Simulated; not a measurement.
# BN: a line through an energy map, part 2 of 2

How does the energy of BN (P6_3mc, No. 186; 4 atoms in the cell) vary with amplitude of mode 4 (472 cm⁻¹), at amplitude of mode 12 (1110 cm⁻¹) = −0.015 Å?

DFT PBE, scalar-relativistic, plane waves, PAW.

### Step 7. Grid point (−0.062 Å, −0.015 Å)

Input file input.yaml:

```yaml
crystal:
  lattice:
    - [2.5546214127, 0.0, 0.0]
    - [-1.2773107064, 2.2123670404, 0.0]
    - [0.0, 0.0, 4.22454946]
  atoms:
    - { symbol: B, position: [0.64381252, 0.3333333333, 0.9962557708] }
    - { symbol: B, position: [0.35618748, 0.6666666667, 0.5033571198] }
    - { symbol: "N", position: [0.6911321314, 0.3333333333, 0.6233909359] }
    - { symbol: "N", position: [0.3088678686, 0.6666666667, 0.1269961735] }
basis:
  ecutwfc: 520.0
kpoints:
  mp_grid: { grid: [12, 12, 6] }
hamiltonian:
  xc: pbe
scf:
  occupations: { method: gaussian, width: 0.05 }
output:
  forces: true
  stress: true
  eigenvalues: true
```

Run with:

```bash
$ dft run input.yaml --threads 1 --pin off --max-ram 2048MiB --backend cpu --events-out ev --progress --plain --runs-dir out
```

The log of the run, cut to the lines that bear on the results:

```text
Warning: RAYON_NUM_THREADS=1 ignored (pool sized by the plan → 1); use --threads N
[...]
Pseudopotentials: kind: paw
Pseudopotential: B, paw, valence charge 3, recommended cutoff 420 eV (normal), B.paw
Pseudopotential: N, paw, valence charge 5, recommended cutoff 420 eV (normal), N.paw
Functional definition: PBE
[...]
Crystal: 4 atoms, lattice volume = 23.876 Å³
Basis set: ecut = 520 eV, 651 PW (Γ), exchange–correlation on 40×40×64 points (8 copies of the dense FFT grid, shifted against one another)
Bands: 12, of which v1, the nominal top of the filled ones, is band 8 counted from 1 (7 counted from 0)
Symmetry: 1 space group operations
Space group: P1 (ITA 1), of the structure as read, at distance tolerance 2.9e-5 Å
k-points: 436 of 864 (time reversal used)
[...]
SCF iter   1: F=—  HF=-1084.406060 eV  |F-HF|=—  |Δ(HF+E_count)|=         —  Δρ=3.01e-3  dr2=1.05e-3  ethr=1.77e-3  ⟨swp⟩=5.7  Hψ=28488  notcnv=0
[...]
SCF iter   6: F=-1084.406515 eV  HF=-1084.406515 eV  |F-HF|=1.98e-8  |Δ(HF+E_count)|=   7.11e-7  Δρ=1.12e-5  dr2=9.51e-9  ethr=6.25e-10  ⟨swp⟩=5.0  Hψ=24470  notcnv=0
[...]
SCF converged after 6 iterations
Free energy (F): -1084.406515 eV
[...]
E sigma→0 (E₀):  -1084.406515 eV
Fermi energy:    13.788178 eV
[...]
--- Forces (eV/Å), atoms counted from 1 ---
  atom   1  B      0.52047395    -0.01699733     0.74093373
  atom   2  B     -0.50705644     0.01692283    -0.71526560
  atom   3  N     -0.72608290    -0.02054161     0.47196174
  atom   4  N      0.71266418     0.02061625    -0.49763387
[...]
--- Stress (GPa, compression-positive) ---
       -0.798377       2.132624      -0.209204
        2.132645       0.347138      -0.012728
       -0.209202      -0.012723       0.235619
  P = ⅓ Tr σ = -0.0719 GPa (-0.719 kbar)
--- Band table (eV; the first three rows and the last of 436) ---
  k-point 0: bands = ["-9.1232", "-4.9967", "0.3584", "8.9941", "9.1419", "10.9552", "11.0677", "11.2431", "19.2864", "19.6425", "19.7015", "20.7341"]
[...]
```

It took 14 s on 1 thread of Intel Xeon Platinum 8259CL at 2.50GHz (Skylake/Cascade Lake), shared host; peak memory 0.53 GiB.

Energy on the map's scale: 0.090 eV.

### Step 8. Variant: ecutrho_ratio 9, scf.algorithm direct_min

Edit input.yaml of step 7 so:

```diff
@@ -12,2 +12,3 @@
   ecutwfc: 520.0
+  ecutrho_ratio: 9
 kpoints:
@@ -18,5 +19,6 @@
   occupations: { method: gaussian, width: 0.05 }
+  algorithm: direct_min
 output:
   forces: true
+  eigenvalues: true
   stress: true
-  eigenvalues: true
```

Run with:

```bash
$ dft run input.yaml --threads 1 --pin off --max-ram 2048MiB --backend cpu --events-out ev --progress --plain --runs-dir out
```

The log of the run, cut to the lines that bear on the results:

```text
Warning: RAYON_NUM_THREADS=1 ignored (pool sized by the plan → 1); use --threads N
[...]
Pseudopotentials: kind: paw
Pseudopotential: B, paw, valence charge 3, recommended cutoff 420 eV (normal), B.paw
Pseudopotential: N, paw, valence charge 5, recommended cutoff 420 eV (normal), N.paw
Functional definition: PBE
[...]
Crystal: 4 atoms, lattice volume = 23.876 Å³
Basis set: ecut = 520 eV, 651 PW (Γ), exchange–correlation on 60×60×96 points (8 copies of the dense FFT grid, shifted against one another)
Bands: 12, of which v1, the nominal top of the filled ones, is band 8 counted from 1 (7 counted from 0)
Symmetry: 1 space group operations
Space group: P1 (ITA 1), of the structure as read, at distance tolerance 2.9e-5 Å
k-points: 436 of 864 (time reversal used)
[...]
SCF iter   1: F=—  HF=-1084.406076 eV  |F-HF|=—  |Δ(HF+E_count)|=         —  Δρ=3.07e-3  dr2=1.10e-3  ethr=1.77e-3  ⟨swp⟩=8.0  Hψ=26512  notcnv=0
[...]
SCF converged after 5 iterations
Stability not checked: this state was not tested for a lower state beside it, because a direct minimisation reached the state, and no test of it is asked (direct_minimisation; see scf.lower_state_search)
Free energy (F): -1084.406522 eV
[...]
E sigma→0 (E₀):  -1084.406522 eV
Fermi energy:    13.788235 eV
[...]
--- Forces (eV/Å), atoms counted from 1 ---
  atom   1  B      0.52047362    -0.01699773     0.74090054
  atom   2  B     -0.50704860     0.01692320    -0.71522754
  atom   3  N     -0.72608962    -0.02054274     0.47195125
  atom   4  N      0.71265901     0.02061653    -0.49765639
[...]
--- Stress (GPa, compression-positive) ---
       -0.799160       2.132580      -0.209201
        2.132601       0.346350      -0.012735
       -0.209200      -0.012729       0.235146
  P = ⅓ Tr σ = -0.0726 GPa (-0.726 kbar)
--- Band table (eV; the first three rows and the last of 436) ---
  k-point 0: bands = ["-9.1232", "-4.9966", "0.3584", "8.9941", "9.1418", "10.9552", "11.0677", "11.2432", "19.2864", "19.6425", "19.7015", "20.7341"]
[...]
```

Wall time 26 s (1 thread of Intel Xeon Platinum 8259CL at 2.50GHz (Skylake/Cascade Lake), shared host); peak memory 0.7 GiB.

| run | ending | energy change | pressure (GPa) | gap (eV) | force (eV/Å) | cycles | time |
| --- | --- | --- | --- | --- | --- | --- | --- |
| step 7 | converged | 0 | -0.1 | 5.09 | 0.91 | 6 | 14 s |
| variant | converged | 0.0 meV/atom | -0.1 | 5.09 | 0.91 | 5 | 26 s |

Changing the numerical grids and solver hardly moves the energy: 0.0 meV/atom. Cost: 5 SCF cycles against 6, 26 s against 14 s.

### Step 9. Point (−0.031 Å, −0.015 Å)

Input file input.yaml:

```yaml
crystal:
  lattice:
    - [2.5546214127, 0.0, 0.0]
    - [-1.2773107064, 2.2123670404, 0.0]
    - [0.0, 0.0, 4.22454946]
  atoms:
    - { symbol: B, position: [0.6552578767, 0.3333333333, 0.9962557708] }
    - { symbol: B, position: [0.3447421233, 0.6666666667, 0.5033571198] }
    - { symbol: "N", position: [0.6788798266, 0.3333333333, 0.6233909359] }
    - { symbol: "N", position: [0.3211201734, 0.6666666667, 0.1269961735] }
basis:
  ecutwfc: 520.0
kpoints:
  mp_grid: { grid: [12, 12, 6] }
hamiltonian:
  xc: pbe
scf:
  occupations: { method: gaussian, width: 0.05 }
output:
  forces: true
  stress: true
  eigenvalues: true
```

Run with:

```bash
$ dft run input.yaml --threads 1 --pin off --max-ram 2048MiB --backend cpu --events-out ev --progress --plain --runs-dir out
```

The log of the run, cut to the lines that bear on the results:

```text
Warning: RAYON_NUM_THREADS=1 ignored (pool sized by the plan → 1); use --threads N
[...]
Pseudopotentials: kind: paw
Pseudopotential: B, paw, valence charge 3, recommended cutoff 420 eV (normal), B.paw
Pseudopotential: N, paw, valence charge 5, recommended cutoff 420 eV (normal), N.paw
Functional definition: PBE
[...]
Crystal: 4 atoms, lattice volume = 23.876 Å³
Basis set: ecut = 520 eV, 651 PW (Γ), exchange–correlation on 40×40×64 points (8 copies of the dense FFT grid, shifted against one another)
Bands: 12, of which v1, the nominal top of the filled ones, is band 8 counted from 1 (7 counted from 0)
Symmetry: 1 space group operations
Space group: P1 (ITA 1), of the structure as read, at distance tolerance 2.9e-5 Å
k-points: 436 of 864 (time reversal used)
[...]
SCF iter   1: F=—  HF=-1084.462319 eV  |F-HF|=—  |Δ(HF+E_count)|=         —  Δρ=2.87e-3  dr2=9.48e-4  ethr=1.77e-3  ⟨swp⟩=5.8  Hψ=28566  notcnv=0
[...]
SCF iter   6: F=-1084.462776 eV  HF=-1084.462776 eV  |F-HF|=1.14e-8  |Δ(HF+E_count)|=   4.45e-7  Δρ=8.76e-6  dr2=6.92e-9  ethr=6.25e-10  ⟨swp⟩=5.0  Hψ=24442  notcnv=0
[...]
SCF converged after 6 iterations
Free energy (F): -1084.462776 eV
[...]
E sigma→0 (E₀):  -1084.462776 eV
Fermi energy:    13.797611 eV
[...]
--- Forces (eV/Å), atoms counted from 1 ---
  atom   1  B      0.26068728    -0.00426588     0.74165367
  atom   2  B     -0.25415124     0.00424301    -0.72395305
  atom   3  N     -0.36111559    -0.00506480     0.47469793
  atom   4  N      0.35457861     0.00508766    -0.49241026
[...]
--- Stress (GPa, compression-positive) ---
       -0.118189       1.052412      -0.107135
        1.052423       0.167746      -0.003188
       -0.107135      -0.003181       0.014434
  P = ⅓ Tr σ = 0.0213 GPa (0.213 kbar)
--- Band table (eV; the first three rows and the last of 436) ---
  k-point 0: bands = ["-9.1264", "-5.0031", "0.3475", "9.0110", "9.0848", "10.9175", "11.1339", "11.2222", "19.4006", "19.5893", "19.7172", "20.6027"]
[...]
```

Run time: 15 s. Hardware: 1 thread of Intel Xeon Platinum 8259CL at 2.50GHz (Skylake/Cascade Lake), shared host; peak memory 0.54 GiB.

That is 0.033 eV from the zero.

### Step 10. Grid point (0.000 Å, −0.015 Å)

Input file input.yaml:

```yaml
crystal:
  lattice:
    - [2.5546214127, 0.0, 0.0]
    - [-1.2773107064, 2.2123670404, 0.0]
    - [0.0, 0.0, 4.22454946]
  atoms:
    - { symbol: B, position: [0.6666666667, 0.3333333333, 0.9962557708] }
    - { symbol: B, position: [0.3333333333, 0.6666666667, 0.5033571198] }
    - { symbol: "N", position: [0.6666666667, 0.3333333333, 0.6233909359] }
    - { symbol: "N", position: [0.3333333333, 0.6666666667, 0.1269961735] }
basis:
  ecutwfc: 520.0
kpoints:
  mp_grid: { grid: [12, 12, 6] }
hamiltonian:
  xc: pbe
scf:
  occupations: { method: gaussian, width: 0.05 }
output:
  forces: true
  stress: true
  eigenvalues: true
```

Run with:

```bash
$ dft run input.yaml --threads 1 --pin off --max-ram 2048MiB --backend cpu --events-out ev --progress --plain --runs-dir out
```

The log of the run, cut to the lines that bear on the results:

```text
Warning: RAYON_NUM_THREADS=1 ignored (pool sized by the plan → 1); use --threads N
[...]
Pseudopotentials: kind: paw
Pseudopotential: B, paw, valence charge 3, recommended cutoff 420 eV (normal), B.paw
Pseudopotential: N, paw, valence charge 5, recommended cutoff 420 eV (normal), N.paw
Functional definition: PBE
[...]
Crystal: 4 atoms, lattice volume = 23.876 Å³
Basis set: ecut = 520 eV, 651 PW (Γ), exchange–correlation on 40×40×64 points (8 copies of the dense FFT grid, shifted against one another)
Bands: 12, of which v1, the nominal top of the filled ones, is band 8 counted from 1 (7 counted from 0)
Symmetry: 6 space group operations
Space group: P3m1 (ITA 156), of the structure as read, at distance tolerance 2.9e-5 Å
k-points: 100 of 864 (time reversal used)
[...]
SCF iter   1: F=—  HF=-1084.481007 eV  |F-HF|=—  |Δ(HF+E_count)|=         —  Δρ=2.83e-3  dr2=9.20e-4  ethr=1.77e-3  ⟨swp⟩=5.8  Hψ=6635  notcnv=0
[...]
SCF iter   6: F=-1084.481441 eV  HF=-1084.481441 eV  |F-HF|=1.18e-8  |Δ(HF+E_count)|=   4.57e-7  Δρ=8.77e-6  dr2=6.71e-9  ethr=6.25e-10  ⟨swp⟩=5.0  Hψ=5603  notcnv=0
[...]
SCF converged after 6 iterations
Free energy (F): -1084.481441 eV
[...]
E sigma→0 (E₀):  -1084.481441 eV
Fermi energy:    13.786087 eV
[...]
--- Forces (eV/Å), atoms counted from 1 ---
  atom   1  B     -0.00000000    -0.00000000     0.74211841
  atom   2  B      0.00000000     0.00000000    -0.72667145
  atom   3  N     -0.00000000     0.00000000     0.47539286
  atom   4  N     -0.00000000    -0.00000000    -0.49085136
[...]
--- Stress (GPa, compression-positive) ---
        0.107246      -0.000000       0.000000
       -0.000000       0.107246       0.000000
        0.000000       0.000000      -0.052927
  P = ⅓ Tr σ = 0.0539 GPa (0.539 kbar)
--- Band table (eV; the first three rows and the last of 100) ---
  k-point 0: bands = ["-9.1275", "-5.0053", "0.3438", "9.0412", "9.0412", "10.9049", "11.1856", "11.1856", "19.5068", "19.5068", "19.7225", "20.5550"]
[...]
```

It took 3.3 s on 1 thread of Intel Xeon Platinum 8259CL at 2.50GHz (Skylake/Cascade Lake), shared host; peak memory 0.38 GiB.

That is 0.015 eV from the zero.

### Step 11. What came out

This closing draws on all 2 parts.

| amplitude of mode 4 (472 cm⁻¹), largest displacement (Å) | step | energy (eV) | slope (eV per Å) | pressure (GPa) | band gap on the k-mesh (eV) | largest force on an atom (eV/Å) |
| --- | --- | --- | --- | --- | --- | --- |
| −0.125 | 3 | 0.315 | −4.8 | −0.38 | 4.93 | 1.54 |
| −0.094 | 4 | 0.184 | −3.6 | −0.21 | 5.02 | 1.19 |
| −0.062 | 7 | 0.090 | −2.4 | −0.07 | 5.09 | 0.91 |
| −0.031 | 9 | 0.033 | −1.2 | 0.02 | 5.15 | 0.79 |
| 0.000 | 10 | 0.015 | 0.0 | 0.05 | 5.20 | 0.74 |
| 0.031 | – | 0.033 | 1.2 | 0.02 | 5.15 | 0.79 |
| 0.062 | – | 0.090 | 2.4 | −0.07 | 5.09 | 0.91 |
| 0.094 | – | 0.184 | 3.6 | −0.21 | 5.02 | 1.19 |
| 0.125 | – | 0.315 | 4.8 | −0.38 | 4.93 | 1.54 |

Energies count from the relaxed high-symmetry cell. Rows without a step come from runs not printed here or follow by symmetry. Slopes come from the forces (and the stress, where the cell changes), not from differences of energies.

| run | outcome |
| --- | --- |
| step 5, run with an altered structure (against step 4) | converged, 7 SCF cycles; not a sound result |
| step 8, run with ecutrho_ratio 9, scf.algorithm direct_min (against step 7) | 0.0 meV/atom |

Along the line the energy is lowest at 0.000 Å, 0.015 eV from the zero. A fit to energies and slopes at the lowest point and its two neighbours puts the minimum at 0.0000 Å, with a curvature of about 38 eV per Å². The highest point computed, at −0.125 Å, lies 0.300 eV above the lowest. This is one cut through a surface in two coordinates; the map's lowest point lies off it. A rigid map gives upper bounds: relaxing the other coordinates can only lower a point.

These are semilocal Kohn-Sham gaps, which aren't the measured quantity. Such gaps usually fall short of the measured ones.
